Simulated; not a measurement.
# In3As: candidate structures

2 trial structures of In3As are relaxed, then compared.

Method: DFT PBE, scalar-relativistic, plane waves, PAW.

## (1) The starting structure

Symmetry: Pm-3n, No. 223, cubic system. Conventional cell: a = 5.923 Å, b = 5.923 Å, c = 5.923 Å, α = 90.00°, β = 90.00°, γ = 90.00°. In (site symmetry -4m2) has 2 In at 2.96 Å and 4 As at 3.31 Å as nearest neighbours. As (site symmetry m-3) is surrounded by 12 In at 3.31 Å.

As a file:

```
In As
1.0
     5.92310    0.00000    0.00000
     0.00000    5.92310    0.00000
     0.00000    0.00000    5.92310
In As
6 2
Direct
  0.00000 0.50000 0.25000
  0.00000 0.50000 0.75000
  0.25000 0.00000 0.50000
  0.75000 0.00000 0.50000
  0.50000 0.75000 0.00000
  0.50000 0.25000 0.00000
  0.00000 0.00000 0.00000
  0.50000 0.50000 0.50000
```

This is candidate A: A15 type (Pm-3n, No. 223).

## (2) Probe: one point at the start (candidate A)

input.yaml

```yaml
crystal:
  lattice:
    - [5.9230985888, 0.0, 0.0]
    - [0.0, 5.9230985888, 0.0]
    - [0.0, 0.0, 5.9230985888]
  atoms:
    - { symbol: In, position: [0.0, 0.5, 0.25] }
    - { symbol: In, position: [0.0, 0.5, 0.75] }
    - { symbol: In, position: [0.25, 0.0, 0.5] }
    - { symbol: In, position: [0.75, 0.0, 0.5] }
    - { symbol: In, position: [0.5, 0.75, 0.0] }
    - { symbol: In, position: [0.5, 0.25, 0.0] }
    - { symbol: As, position: [0.0, 0.0, 0.0] }
    - { symbol: As, position: [0.5, 0.5, 0.5] }
basis:
  ecutwfc: 420
kpoints:
  mp_grid: { grid: [4, 4, 4] }
hamiltonian:
  xc: pbe
scf:
  occupations: { method: gaussian, width: 0.1 }
  lower_state_search: "off"
output:
  forces: true
  stress: true
  eigenvalues: true
```

Command:

```
> dft run input.yaml --threads 1 --pin off --max-ram 2560MiB --backend cpu --events-out ev --progress --plain --runs-dir out
```

Output, cut to the lines that bear on the results:

```text
Warning: RAYON_NUM_THREADS=1 ignored (pool sized by the plan → 1); use --threads N
[...]
Pseudopotentials: kind: paw
Pseudopotential: In, paw, valence charge 13, recommended cutoff 420 eV (normal), In.paw
Pseudopotential: As, paw, valence charge 15, recommended cutoff 420 eV (normal), As.paw
Functional definition: PBE
[...]
Crystal: 8 atoms, lattice volume = 207.801 Å³
Basis set: ecut = 420 eV, 3959 PW (Γ), exchange–correlation on 80×80×80 points (8 copies of the dense FFT grid, shifted against one another)
Bands: 65, of which v1, the nominal top of the filled ones, is band 54 counted from 1 (53 counted from 0)
Symmetry: 48 space group operations
Space group: Pm-3n (ITA 223), of the structure as read, at distance tolerance 5.9e-5 Å
[...]
Entropy (-TS):   -0.027391 eV (-3.424 meV/atom)
Fermi energy:    9.938434 eV
[...]
--- Forces (eV/Å), atoms counted from 1 ---
  atom   1  In    -0.00000000     0.00000000     0.00000000
  atom   2  In     0.00000000     0.00000000     0.00000000
  atom   3  In    -0.00000000    -0.00000000    -0.00000000
  atom   4  In    -0.00000000     0.00000000    -0.00000000
  atom   5  In     0.00000000     0.00000000     0.00000000
  atom   6  In    -0.00000000     0.00000000     0.00000000
  atom   7  As     0.00000000     0.00000000     0.00000000
  atom   8  As     0.00000000     0.00000000     0.00000000
[...]
--- Stress (GPa, compression-positive) ---
        0.637100       0.000000       0.000000
       -0.000000       0.637100       0.000000
        0.000000       0.000000       0.637100
  P = ⅓ Tr σ = 0.6371 GPa (6.371 kbar)
--- Band table (eV; the first three rows and the last of 10) ---
[...]
```

Wall time 6.8 s (1 thread of Intel Xeon 6975P-C (Granite Rapids), shared host); peak memory 0.5 GiB.

Read-out: pressure 0.6 GPa, largest force 0.00 eV/Å, gap on this mesh none (metal). By this gap the next run takes a mesh of 6×6×6.

## (3) Relaxing cell and atoms (candidate A)

input.yaml, as its differences from that of step 2:

```diff
@@ -17,3 +17,3 @@
 kpoints:
-  mp_grid: { grid: [4, 4, 4] }
+  mp_grid: { grid: [6, 6, 6] }
 hamiltonian:
@@ -22,3 +22,2 @@
   occupations: { method: gaussian, width: 0.1 }
-  lower_state_search: "off"
 output:
@@ -27 +26,6 @@
   eigenvalues: true
+relax:
+  adjacent_minimum: "off"
+  f_tol: 0.01
+  max_steps: 80
+  cell: { stress_tol: 0.05 }
```

Command:

```
> dft run input.yaml --threads 1 --pin off --max-ram 2560MiB --backend cpu --events-out ev --progress --plain --runs-dir out
```

Output:

```text
Warning: RAYON_NUM_THREADS=1 ignored (pool sized by the plan → 1); use --threads N
Engine: dft, x86_64-unknown-linux-gnu
[... 4 set-up lines as earlier in the session ...]
  parameter kappa = 0.804
  parameter beta = 0.06672455060314922
  exchange = pbe_x(kappa = kappa, mu = beta*pi^2/3)
  correlation = pbe_c(beta = beta)
Crystal: 8 atoms, lattice volume = 207.801 Å³
Basis set: ecut = 420 eV, 3959 PW (Γ), exchange–correlation on 80×80×80 points (8 copies of the dense FFT grid, shifted against one another)
Bands: 65, of which v1, the nominal top of the filled ones, is band 54 counted from 1 (53 counted from 0)
[... 2 set-up lines as earlier in the session ...]
k-points: 20 of 216
Non-local potential: In, projectors of the file, l = 0: 2, l = 1: 2, l = 2: 2, l = 3: 2
Non-local potential: As, projectors of the file, l = 0: 2, l = 1: 2, l = 2: 3, l = 3: 1
PAW form: soft (Blöchl's): semilocal exchange-correlation on the pseudo side does not see the compensation charge
PAW one-centre angular grid: In, 590 points (default); XC on 64 Gauss nodes
PAW one-centre angular grid: As, 590 points (default); XC on 64 Gauss nodes
Initial density: superposition of atomic densities (neutral atoms: chi_scale 0, normalization atom), corrected by the library's trained network
Initial wavefunctions: pseudopotential atomic-orbital guess
Functional: x = pbe(κ = 0.804, μ = 0.2195149727645171), c = pbe(β = 0.06672455060314922)
SCF iter   1: F=—  HF=-43298.354920 eV  |F-HF|=—  |Δ(HF+E_count)|=         —  Δρ=7.72e-4  dr2=9.50e-4  ethr=1.77e-3  ⟨swp⟩=6.0  Hψ=4984  notcnv=0  defer=3
preconditioner: auto → Kerker (q_TF=auto, 2.446 Å⁻¹)  [metal: Δε(μ)=0.008 eV  Ē_g=13.826 eV  σ=0.100 eV  W_gap=0.05  n_scr=56 (ndim 8)  ℏωp=24.2 eV  f_vac=0.000  D(μ)=5.67/eV (n_scr^D=32)]
SCF iter   2: F=—  HF=-43298.351110 eV  |F-HF|=—  |Δ(HF+E_count)|=   3.81e-3  Δρ=3.12e-4  dr2=2.12e-4  ethr=8.80e-7  ⟨swp⟩=2.0  Hψ=2566  notcnv=0  defer=5
SCF iter   3: F=—  HF=-43298.351132 eV  |F-HF|=—  |Δ(HF+E_count)|=   2.21e-5  Δρ=1.89e-4  dr2=8.62e-5  ethr=1.97e-7  ⟨swp⟩=2.8  Hψ=2289  notcnv=0  defer=5
SCF iter   4: F=—  HF=-43298.351129 eV  |F-HF|=—  |Δ(HF+E_count)|=   2.49e-6  Δρ=7.06e-5  dr2=1.29e-5  ethr=7.98e-8  ⟨swp⟩=3.0  Hψ=2312  notcnv=0  defer=5
SCF iter   5: F=—  HF=-43298.351127 eV  |F-HF|=—  |Δ(HF+E_count)|=   2.71e-6  Δρ=3.22e-5  dr2=2.16e-6  ethr=1.19e-8  ⟨swp⟩=2.0  Hψ=2298  notcnv=0  defer=5
SCF iter   6: F=-43298.351126 eV  HF=-43298.351126 eV  |F-HF|=7.27e-9  |Δ(HF+E_count)|=   5.43e-7  Δρ=6.90e-6  dr2=8.02e-8  ethr=9.26e-11  ⟨swp⟩=7.2  Hψ=6141  notcnv=0
SCF 1 converged in 6 iterations: F = -43298.351126 eV  dr2 = 8.02e-8
relax step   1: F+E_penalty+E_count = -43298.35112615 eV  Δ(F+E_penalty+E_count) = +0.000e0 eV  max|allowed force component| = 2.284e-17 eV/Å  Δτ_max = 0.0000 Å  P = +0.519 GPa  Ω = 207.801 Å³  (6 SCF iters, dr2 threshold 1.00e-7 eV, accepted)
Crystal: 8 atoms, lattice volume = 210.770 Å³
Basis set: ecut = 420 eV, 4067 PW (Γ), exchange–correlation on 80×80×80 points (8 copies of the dense FFT grid, shifted against one another)
Initial density: handed on by an earlier stage of this run
Initial wavefunctions: those handed on with the density
iter 1 solved again at ethr=9.04e-7 eV; its pass at ethr=3.10e-3 eV (dr2=9.76e-4 eV) is discarded
SCF iter   1: F=—  HF=-43298.355332 eV  |F-HF|=—  |Δ(HF+E_count)|=         —  Δρ=4.15e-4  dr2=8.57e-4  ethr=9.04e-7  ⟨swp⟩=2.6  Hψ=6326  notcnv=0
preconditioner: auto → Kerker (q_TF=auto, 2.441 Å⁻¹)  [metal: Δε(μ)=0.016 eV  Ē_g=13.786 eV  σ=0.100 eV  W_gap=0.09  n_scr=56 (ndim 8)  ℏωp=24.0 eV  f_vac=0.000  D(μ)=5.44/eV (n_scr^D=32)]
SCF iter   2: F=—  HF=-43298.355189 eV  |F-HF|=—  |Δ(HF+E_count)|=   1.43e-4  Δρ=2.25e-4  dr2=2.17e-4  ethr=7.93e-7  ⟨swp⟩=1.6  Hψ=1325  notcnv=0
SCF iter   3: F=—  HF=-43298.355120 eV  |F-HF|=—  |Δ(HF+E_count)|=   6.90e-5  Δρ=6.92e-5  dr2=1.36e-5  ethr=2.01e-7  ⟨swp⟩=2.0  Hψ=2332  notcnv=0
SCF iter   4: F=—  HF=-43298.355115 eV  |F-HF|=—  |Δ(HF+E_count)|=   5.41e-6  Δρ=3.43e-5  dr2=2.59e-6  ethr=1.26e-8  ⟨swp⟩=2.0  Hψ=2371  notcnv=0
SCF iter   5: F=-43298.355115 eV  HF=-43298.355115 eV  |F-HF|=2.72e-8  |Δ(HF+E_count)|=   3.90e-8  Δρ=7.30e-6  dr2=1.44e-7  ethr=6.23e-10  ⟨swp⟩=5.9  Hψ=4782  notcnv=0
SCF 2 converged in 5 iterations: F = -43298.355115 eV  dr2 = 1.44e-7
relax step   2: F+E_penalty+E_count = -43298.35511457 eV  Δ(F+E_penalty+E_count) = -3.988e-3 eV  max|allowed force component| = 5.435e-17 eV/Å  Δτ_max = 0.0000 Å  P = -0.007 GPa  Ω = 210.770 Å³  energy of the carried Pulay correction = -6.864e-4 eV  (5 SCF iters, dr2 threshold 6.73e-7 eV, accepted)
Initial wavefunctions: pseudopotential atomic-orbital guess (no wavefunctions were taken with the density)
iter 1 solved again at ethr=9.34e-8 eV; its pass at ethr=3.10e-3 eV (dr2=1.01e-4 eV) is discarded
SCF iter   1: F=—  HF=-43298.355808 eV  |F-HF|=—  |Δ(HF+E_count)|=         —  Δρ=2.72e-5  dr2=3.84e-7  ethr=9.34e-8  ⟨swp⟩=3.2  Hψ=8115  notcnv=0
preconditioner: auto → Kerker (q_TF=auto, 2.441 Å⁻¹)  [metal: Δε(μ)=0.002 eV  Ē_g=13.781 eV  σ=0.100 eV  W_gap=0.01  n_scr=56 (ndim 8)  ℏωp=24.0 eV  f_vac=0.000  D(μ)=5.48/eV (n_scr^D=32)]
SCF iter   2: F=—  HF=-43298.355790 eV  |F-HF|=—  |Δ(HF+E_count)|=   1.71e-5  Δρ=1.37e-5  dr2=1.38e-7  ethr=3.56e-10  ⟨swp⟩=2.0  Hψ=2370  notcnv=0
SCF iter   3: F=—  HF=-43298.355791 eV  |F-HF|=—  |Δ(HF+E_count)|=   4.77e-7  Δρ=4.19e-6  dr2=3.36e-8  ethr=1.28e-10  ⟨swp⟩=2.0  Hψ=2177  notcnv=0
SCF iter   4: F=—  HF=-43298.355791 eV  |F-HF|=—  |Δ(HF+E_count)|=   2.08e-8  Δρ=1.25e-6  dr2=5.57e-9  ethr=3.11e-11  ⟨swp⟩=2.2  Hψ=2373  notcnv=0
SCF iter   5: F=—  HF=-43298.355791 eV  |F-HF|=—  |Δ(HF+E_count)|=   1.54e-9  Δρ=6.81e-7  dr2=6.70e-10  ethr=5.15e-12  ⟨swp⟩=2.0  Hψ=2359  notcnv=0
SCF iter   6: F=-43298.355791 eV  HF=-43298.355791 eV  |F-HF|=3.64e-11  |Δ(HF+E_count)|=  9.53e-10  Δρ=5.80e-8  dr2=6.88e-12  ethr=1.00e-12  ⟨swp⟩=3.0  Hψ=4117  notcnv=0
SCF 3 converged in 6 iterations: F = -43298.355791 eV  dr2 = 6.88e-12
relax step   3: F+E_penalty+E_count = -43298.35579095 eV  Δ(F+E_penalty+E_count) = -6.764e-4 eV  max|allowed force component| = 6.418e-17 eV/Å  Δτ_max = 0.0000 Å  P = -0.008 GPa  Ω = 210.770 Å³  stress off target by 8.07e-3 GPa  SCF on the basis re-selected at this cell (its energy is not comparable with the rows above)  (6 SCF iters)
basis re-selected at this cell: Δ(F+E_penalty+E_count) = -6.764e-4 eV, ΔP = -0.001 GPa vs the last step (what re-selecting the basis moved, of the pressure what is left beyond the Pulay correction that the steps carried, after the strain that the cell walked since its last selection, with what the two solves' SCF thresholds leave and, on support functions, any second-order correction that the steps lacked; it is no measure of the basis error at this ecutwfc). This SCF's stress stands 8.07e-3 GPa from its target on what of the cell is left free (relax.cell.stress_tol is 5.00e-2 GPa) and its largest allowed force component is 6.42e-17 eV/Å (relax.f_tol is 1.00e-2 eV/Å): within both
SCF converged after 6 iterations
Free energy (F): -43298.355791 eV
Harris-Foulkes:  -43298.355791 eV  (|F-HF|=3.64e-11)
Internal energy: -43298.328387 eV  (E = F + TS)
E sigma→0 (E₀):  -43298.342089 eV
Entropy (-TS):   -0.027404 eV (-3.426 meV/atom)
Fermi energy:    9.559792 eV
--- Per-component energies (eV) ---
  E_band       = -675.179455
  E_kinetic    = 1646.297509
  E_local      = -10062.308817  (includes V_loc(G=0)·N_el)
  E_nonlocal   = 854.099477
  E_hartree    = 4481.847598
  E_xc         = -1452.764655
  E_vxc        = -755.566918  (∫ρ·V_xc dr)
  E_paw        = -28578.117297  (= ΣΔE_a)
  E_vpaw       = -1321.396236  (= ΣTr[D̂ρ^β])
  E_aug_tail   = 0.000167  (compensation charges beyond the density's cutoff)
  E_ewald      = -10187.382368
  E_smearing   = -0.027404  (= −TS)
  E_closure    = 0.000000  (closes the sum)
  Σ components = -43298.355791   (vs F -43298.355791, Δ=0.00e0)
--- Forces (eV/Å), atoms counted from 1 ---
  atom   1  In    -0.00000000    -0.00000000     0.00000000
  atom   2  In     0.00000000     0.00000000    -0.00000000
  atom   3  In    -0.00000000     0.00000000    -0.00000000
  atom   4  In     0.00000000     0.00000000     0.00000000
  atom   5  In     0.00000000    -0.00000000    -0.00000000
  atom   6  In     0.00000000     0.00000000     0.00000000
  atom   7  As     0.00000000     0.00000000     0.00000000
  atom   8  As    -0.00000000    -0.00000000     0.00000000
  max |Σ_I F_I| component: 4.16e-17 eV/Å
--- Stress (GPa, compression-positive) ---
       -0.008074       0.000000      -0.000000
        0.000000      -0.008074      -0.000000
       -0.000000      -0.000000      -0.008074
  P = ⅓ Tr σ = -0.0081 GPa (-0.081 kbar)
--- Band table (eV; the first three rows and the last of 20) ---
  k-point 0: bands = ["-26.0919", "-26.0919", "-26.0919", "-26.0919", "-26.0917", "-26.0917", "-26.0917", "-26.0916", "-26.0916", "-26.0916", "-5.3889", "-5.3740", "-5.3740", "-5.1827", "-5.1827", "-5.1827", "-5.0769", "-5.0769", "-5.0769", "-5.0493", "-5.0199", "-4.9782", "-4.9782", "-4.9782", "-4.9726", "-4.9726", "-4.9035", "-4.9035", "-4.9035", "-4.8605", "-4.8605", "-4.8005", "-4.8005", "-4.8005", "-4.7983", "-4.7983", "-4.7983", "-4.6452", "-4.6452", "-4.6452", "-1.6843", "-0.5669", "3.3155", "4.2609", "4.2609", "4.9601", "4.9601", "4.9601", "7.7839", "7.7839", "7.7839", "8.5064", "8.5064", "9.1805", "9.1805", "9.1805", "10.4493", "10.6697", "10.6697", "10.6697", "11.9822", "11.9822", "11.9822", "13.7604", "13.7604"]
  k-point 1: bands = ["-26.0919", "-26.0919", "-26.0919", "-26.0919", "-26.0917", "-26.0917", "-26.0917", "-26.0916", "-26.0916", "-26.0916", "-5.3841", "-5.3745", "-5.3299", "-5.1851", "-5.1719", "-5.1719", "-5.0931", "-5.0681", "-5.0681", "-5.0423", "-5.0041", "-4.9806", "-4.9806", "-4.9789", "-4.9706", "-4.9670", "-4.9066", "-4.9024", "-4.9024", "-4.8680", "-4.8654", "-4.8209", "-4.8209", "-4.8006", "-4.8006", "-4.7978", "-4.7952", "-4.6947", "-4.6423", "-4.6423", "-1.6061", "-0.6190", "3.2093", "3.5226", "4.3769", "5.0815", "5.0815", "5.9777", "7.5128", "7.5128", "7.5265", "7.5500", "8.9083", "8.9083", "9.1784", "9.5766", "10.7807", "10.7943", "11.1054", "11.1054", "11.8970", "11.8970", "12.5649", "13.3282", "14.3095"]
  k-point 2: bands = ["-26.0919", "-26.0919", "-26.0919", "-26.0919", "-26.0917", "-26.0917", "-26.0917", "-26.0916", "-26.0916", "-26.0916", "-5.3813", "-5.3760", "-5.1996", "-5.1820", "-5.1513", "-5.1513", "-5.1268", "-5.0412", "-5.0412", "-5.0238", "-4.9846", "-4.9805", "-4.9805", "-4.9722", "-4.9648", "-4.9603", "-4.9166", "-4.9020", "-4.9020", "-4.8804", "-4.8757", "-4.8747", "-4.8747", "-4.8286", "-4.8029", "-4.8029", "-4.7930", "-4.7909", "-4.6370", "-4.6370", "-1.3868", "-0.7941", "2.9503", "2.9738", "4.7262", "5.4389", "5.4389", "6.0887", "6.7918", "6.7918", "7.5738", "7.9854", "8.7340", "8.9095", "8.9095", "10.2499", "10.6229", "10.6229", "11.1618", "12.5118", "12.5171", "12.5429", "13.0539", "13.1588", "13.1588"]
  k-point 19: bands = ["-26.0919", "-26.0919", "-26.0919", "-26.0919", "-26.0917", "-26.0917", "-26.0917", "-26.0917", "-26.0917", "-26.0917", "-5.0424", "-5.0424", "-5.0424", "-5.0424", "-5.0424", "-5.0424", "-5.0180", "-5.0180", "-5.0180", "-5.0180", "-5.0180", "-5.0180", "-4.9788", "-4.9788", "-4.9788", "-4.9788", "-4.9633", "-4.9633", "-4.9245", "-4.9245", "-4.9245", "-4.9245", "-4.9245", "-4.9245", "-4.8876", "-4.8876", "-4.8876", "-4.8876", "-4.8876", "-4.8876", "-0.7740", "-0.7740", "3.4251", "3.4251", "3.4251", "3.4251", "3.4251", "3.4251", "9.8900", "9.8900", "9.8900", "9.8900", "9.8900", "9.8900", "9.8900", "9.8900", "12.8465", "12.8465", "12.8465", "12.8465", "12.8465", "12.8465", "13.0007", "13.0007", "13.0007"]
--- Relaxed structure (2 steps of the walk, 2 accepted, 1 SCFs on fresh bases) ---
  F+E_penalty+E_count = -43298.35579095 eV   max|allowed force component| = 6.418e-17 eV/Å   (the final SCF, on the basis selected at the relaxed cell)
  cell:  # Å, volume = 210.7702 Å³
    - [5.951179334556618, -2.0864241064195054e-34, -1.9259299443872356e-34]
    - [-2.0864241064195054e-34, 5.951179334556618, 0.0]
    - [-1.9259299443872356e-34, 0.0, 5.951179334556618]
  atoms:
    - { symbol: In, position: [5.012818802664109e-35, 0.5, 0.25] }
    - { symbol: In, position: [6.096671516753646e-35, 0.5, 0.7499999999999999] }
    - { symbol: In, position: [0.25, 7.239797426144955e-35, 0.5] }
    - { symbol: In, position: [0.7499999999999999, -1.4310242865713406e-35, 0.5] }
    - { symbol: In, position: [0.5, 0.7499999999999999, 1.5411030778460602e-35] }
    - { symbol: In, position: [0.5, 0.25, -1.2362695020083782e-35] }
    - { symbol: As, position: [2.5741501959626504e-35, -3.1922849469668384e-35, 4.572503637565233e-36] }
    - { symbol: As, position: [0.5, 0.5, 0.5] }
```

Wall time 35 s (1 thread of Intel Xeon 6975P-C (Granite Rapids), shared host); peak memory 0.59 GiB.

The steps of the relaxation:

| step | energy from step 1 (eV/cell) | largest force component (eV/Å) | pressure (GPa) | volume (Å³) |
| --- | --- | --- | --- | --- |
| 1 | 0.0000 | 0.0000 | 0.52 | 207.80 |
| 2 | -0.0040 | 0.0000 | -0.01 | 210.77 |
| 3 | -0.0047 | 0.0000 | -0.01 | 210.77 |

Step 1 is the start. Step 3 repeats the geometry before it on a plane-wave basis chosen anew for that cell, so its energy need not be comparable with the rows above.

|  | before | after | change |
| --- | --- | --- | --- |
| a (Å) | 5.923 | 5.951 | +0.5 % |
| b (Å) | 5.923 | 5.951 | +0.5 % |
| c (Å) | 5.923 | 5.951 | +0.5 % |
| volume (Å³/atom) | 25.98 | 26.35 | +1.4 % |
| shortest distance (Å) | 2.962 | 2.976 | +0.5 % |
| space group (0.01 Å) | Pm-3n | Pm-3n | same |

Forces and stress were held to the start's 48 operations: a distortion of lower symmetry was not tested.

## (4) Changed: xc_grid 3

input.yaml, as its differences from that of step 3:

```diff
@@ -2,5 +2,5 @@
   lattice:
-    - [5.9230985888, 0.0, 0.0]
-    - [0.0, 5.9230985888, 0.0]
-    - [0.0, 0.0, 5.9230985888]
+    - [5.9511793346, 0.0, 0.0]
+    - [0.0, 5.9511793346, 0.0]
+    - [0.0, 0.0, 5.9511793346]
   atoms:
@@ -16,2 +16,3 @@
   ecutwfc: 420
+  xc_grid: 3
 kpoints:
@@ -24,8 +25,3 @@
   forces: true
+  eigenvalues: true
   stress: true
-  eigenvalues: true
-relax:
-  adjacent_minimum: "off"
-  f_tol: 0.01
-  max_steps: 80
-  cell: { stress_tol: 0.05 }
```

Command:

```
> dft run input.yaml --threads 1 --pin off --max-ram 2560MiB --backend cpu --events-out ev --progress --plain --runs-dir out
```

Output, cut to the lines that bear on the results:

```text
Warning: RAYON_NUM_THREADS=1 ignored (pool sized by the plan → 1); use --threads N
[...]
[... 4 set-up lines as earlier in the session ...]
[...]
Crystal: 8 atoms, lattice volume = 210.770 Å³
[...]
  atom   5  In     0.00000000     0.00000000     0.00000000
  atom   6  In    -0.00000000     0.00000000     0.00000000
  atom   7  As     0.00000000     0.00000000     0.00000000
  atom   8  As     0.00000000    -0.00000000     0.00000000
[...]
--- Stress (GPa, compression-positive) ---
       -0.008155       0.000000       0.000000
        0.000000      -0.008155       0.000000
        0.000000       0.000000      -0.008155
  P = ⅓ Tr σ = -0.0082 GPa (-0.082 kbar)
--- Band table (eV; the first three rows and the last of 20) ---
[...]
```

It took 8.8 s on 1 thread of Intel Xeon 6975P-C (Granite Rapids), shared host; peak memory 0.61 GiB.

| run | ending | energy change | pressure (GPa) | gap (eV) | force (eV/Å) | cycles | time |
| --- | --- | --- | --- | --- | --- | --- | --- |
| step 3 | converged | 0 | 0.0 | 0.00 | 0.00 | - | 35 s |
| variant | converged | 0.0 meV/atom | 0.0 | 0.00 | 0.00 | 6 | 8.8 s |

Changing the numerical grids hardly moves the energy: 0.0 meV/atom.

## (5) Stability test: the unmoved cell on a coarse mesh (candidate A)

input.yaml

```yaml
crystal:
  lattice:
    - [5.9511793346, 0.0, 0.0]
    - [0.0, 5.9511793346, 0.0]
    - [0.0, 0.0, 5.9511793346]
  atoms:
    - { symbol: In, position: [0.0, 0.5, 0.25] }
    - { symbol: In, position: [0.0, 0.5, 0.75] }
    - { symbol: In, position: [0.25, 0.0, 0.5] }
    - { symbol: In, position: [0.75, 1.0, 0.5] }
    - { symbol: In, position: [0.5, 0.75, 0.0] }
    - { symbol: In, position: [0.5, 0.25, 1.0] }
    - { symbol: As, position: [0.0, 1.0, 0.0] }
    - { symbol: As, position: [0.5, 0.5, 0.5] }
basis:
  ecutwfc: 420
kpoints:
  mp_grid: { grid: [4, 4, 4] }
hamiltonian:
  xc: pbe
scf:
  occupations: { method: gaussian, width: 0.1 }
output:
  forces: true
  stress: true
  eigenvalues: true
```

Command:

```
> dft run input.yaml --threads 1 --pin off --max-ram 2560MiB --backend cpu --events-out ev --progress --plain --runs-dir out
```

Output, cut to the lines that bear on the results:

```text
[...]
SCF converged after 7 iterations
Free energy (F): -43298.427011 eV
[...]
E sigma→0 (E₀):  -43298.413883 eV
Entropy (-TS):   -0.026256 eV (-3.282 meV/atom)
Fermi energy:    9.731980 eV
[...]
--- Forces (eV/Å), atoms counted from 1 ---
  atom   1  In    -0.00000000     0.00000000    -0.00000000
  atom   2  In     0.00000000    -0.00000000    -0.00000000
  atom   3  In     0.00000000    -0.00000000     0.00000000
[...]
  atom   5  In     0.00000000    -0.00000000     0.00000000
  atom   6  In    -0.00000000     0.00000000    -0.00000000
  atom   7  As     0.00000000    -0.00000000     0.00000000
  atom   8  As     0.00000000     0.00000000    -0.00000000
[...]
--- Stress (GPa, compression-positive) ---
        0.057571       0.000000       0.000000
       -0.000000       0.057571       0.000000
        0.000000       0.000000       0.057571
  P = ⅓ Tr σ = 0.0576 GPa (0.576 kbar)
--- Band table (eV; the first three rows and the last of 10) ---
[...]
```

Wall time 5.6 s (1 thread of Intel Xeon 6975P-C (Granite Rapids), shared host); peak memory 0.51 GiB.

(Continued in part 2 of 3.)
